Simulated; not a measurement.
# GdGa2 under changes of volume

One of the cells (21.298 Å³/atom); the others are scaled copies at fixed shape and fractional positions:

```
Gd Ga
1.0
     4.22300    0.00000    0.00000
    -2.11150    3.65723    0.00000
     0.00000    0.00000    4.13700
Gd Ga
1 2
Direct
  0.00000 0.00000 0.00000
  0.66667 0.33333 0.50000
  0.33333 0.66667 0.50000
```

```yaml
Program: an electronic-structure code
Functional: PBE
Potentials_or_basis: built-in PAW
Cutoff: "420 eV (not typed: the program's choice for these potentials)"
k_mesh: 7 × 7 × 7
Occupations: fermi-dirac, width 0.05 eV
Spin: collinear spin, ferromagnetic start
Starting_moments: "[7.0, 0.0, 0.0] μB"
```

```tsv
volume (Å³/atom)	energy over the lowest point (meV/atom)	pressure (GPa)	moment (μB per cell)
20.020	32.09	6.8	7.17
20.446	?	?	?
20.872	6.70	2.9	7.17
21.298	1.27	1.2	7.16
21.724	0.00	-0.2	7.16
22.150	2.47	-1.6	7.16
22.576	8.27	-2.7	7.15
```

Problem. What does the run at 20.446 Å³/atom give?

Solution. Energy over the lowest point 16.80 meV/atom; pressure 4.7 GPa; moment 7.17 μB per cell.

Worked out: A Birch-Murnaghan fit of order 3 (a polynomial in V^(-2/3)) to the other rows has its minimum at 21.65 Å³/atom with B0 = V·E''(V) = 73 GPa and B' = 4.6 at fixed shape and positions, which overstates the stiffness. It gives 16.79 meV/atom at 20.446 Å³/atom, against the run's 16.80, and -dE/dV = 4.7 GPa, against 4.7. 

Energies are extrapolated to zero smearing.

Caveats: without U or exact exchange the f levels are misplaced, which can shift volumes.

Cost: 7 timed runs behind this (PBE single point; inputs of 3 atoms) needed 4.8 to 6.9 s of wall time each (median 5.7 s), on 2 threads of Intel Xeon at 2.7 GHz. Launch command: `dft run input.yaml --threads 2 --pin off --max-ram 5120MiB --backend cpu --events-out ev --progress --plain --runs-dir out`. The hosts were shared, so the times are rough. The program was a development build.
